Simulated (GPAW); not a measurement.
Set up this calculation in GPAW 26.7.0, as an ASE script.

| Property | Result |
| --- | --- |
| Task | relaxation of cell and atoms |
| Functional | PBEsol |
| Dispersion | D3(BJ) |
| Potentials or basis | PAW data sets generated in the run's folder for this functional |
| Cutoff | 600 eV |
| Basis | pw |
| k mesh | 7 × 7 × 7 |
| Occupations | fermi-dirac, width 0.05 eV |
| Spin | no spin polarisation |
| Maxiter | 150 |
| Optimizer | BFGS |
| Fmax | 0.02 eV/Å |
| Max steps | 60 |
| Convergence | density=1e-05 forces=0.0001 |

Al3Ag:

```
Ag Al
1.0
     4.08151    0.00000    0.00000
     0.00000    4.08151    0.00000
     0.00000    0.00000    4.08151
Ag Al
1 3
Cartesian
  0.0000 0.0000 0.0000
  2.0408 2.0408 0.0000
  2.0408 0.0000 2.0408
  0.0000 2.0408 2.0408
```

The cell comes from a database or a generator and needn't be the stable form of this composition.

The input as run:

run.py

```python
from ase import Atoms
from ase.calculators.mixing import SumCalculator
from ase.filters import FrechetCellFilter
from ase.io import write
from ase.optimize import BFGS
from dftd3.ase import DFTD3
from gpaw import GPAW, PW, setup_paths

setup_paths.insert(0, '.')

atoms = Atoms(['Ag', 'Al', 'Al', 'Al'],
              cell=[[4.081513, 0.0, 0.0],
                    [0.0, 4.081513, 0.0],
                    [0.0, 0.0, 4.081513]],
              scaled_positions=[[0.0, 0.0, 0.0],
                                [0.5, 0.5, 0.0],
                                [0.5, 0.0, 0.5],
                                [0.0, 0.5, 0.5]],
              pbc=True)

calc = GPAW(mode=PW(600),
            xc='PBEsol',
            kpts={'size': (7, 7, 7), 'gamma': True},
            occupations={'name': 'fermi-dirac', 'width': 0.05},
            nbands=26,
            convergence={'density': 1e-05, 'forces': 0.0001},
            maxiter=150,
            txt='gpaw.txt')
atoms.calc = SumCalculator([calc, DFTD3(method='pbesol', damping='d3bj')])
opt = BFGS(FrechetCellFilter(atoms), trajectory='relax.traj', logfile='-')
done = opt.run(fmax=0.02, steps=60)
calc.write('gs.gpw')
write('result.traj', atoms)
print('Converged:', done)
print('Cell:', atoms.cell.cellpar().round(4))
print('Volume:', round(atoms.get_volume(), 4))
print(atoms.get_scaled_positions().round(5))
```

Potentials or basis: PAW data sets generated in the run's folder for this functional, pw.

Launch:

```bash
$ gpaw-setup -f PBEsol Ag Al
$ OMP_NUM_THREADS=1 python run.py
```

It gave:

| Property | Result |
| --- | --- |
| Relaxed volume | 15.80 Å³/atom |
| Relaxed cell | a = 3.983 Å, b = 3.983 Å, c = 3.983 Å, α = 90.00°, β = 90.00°, γ = 90.00° |
| Space group after relaxing (to 0.05 Å) | Pm-3m (No. 221) |
| Energy gained by relaxing | 26.5 meV/atom |
| Ionic steps | 4 |
| Pressure after relaxing | -0.1 GPa |
| Band gap on the k mesh | none (metal or under the smearing width) |
| Dispersion energy per atom | -0.388 eV |

Caveat: the real-space grid changes only in steps as the cell moves; pairwise dispersion overbinds metals, which lowers pressure and volume.

It took 75 s on 1 thread of Arm Neoverse V2 (shared host), peak memory 0.21 GiB.
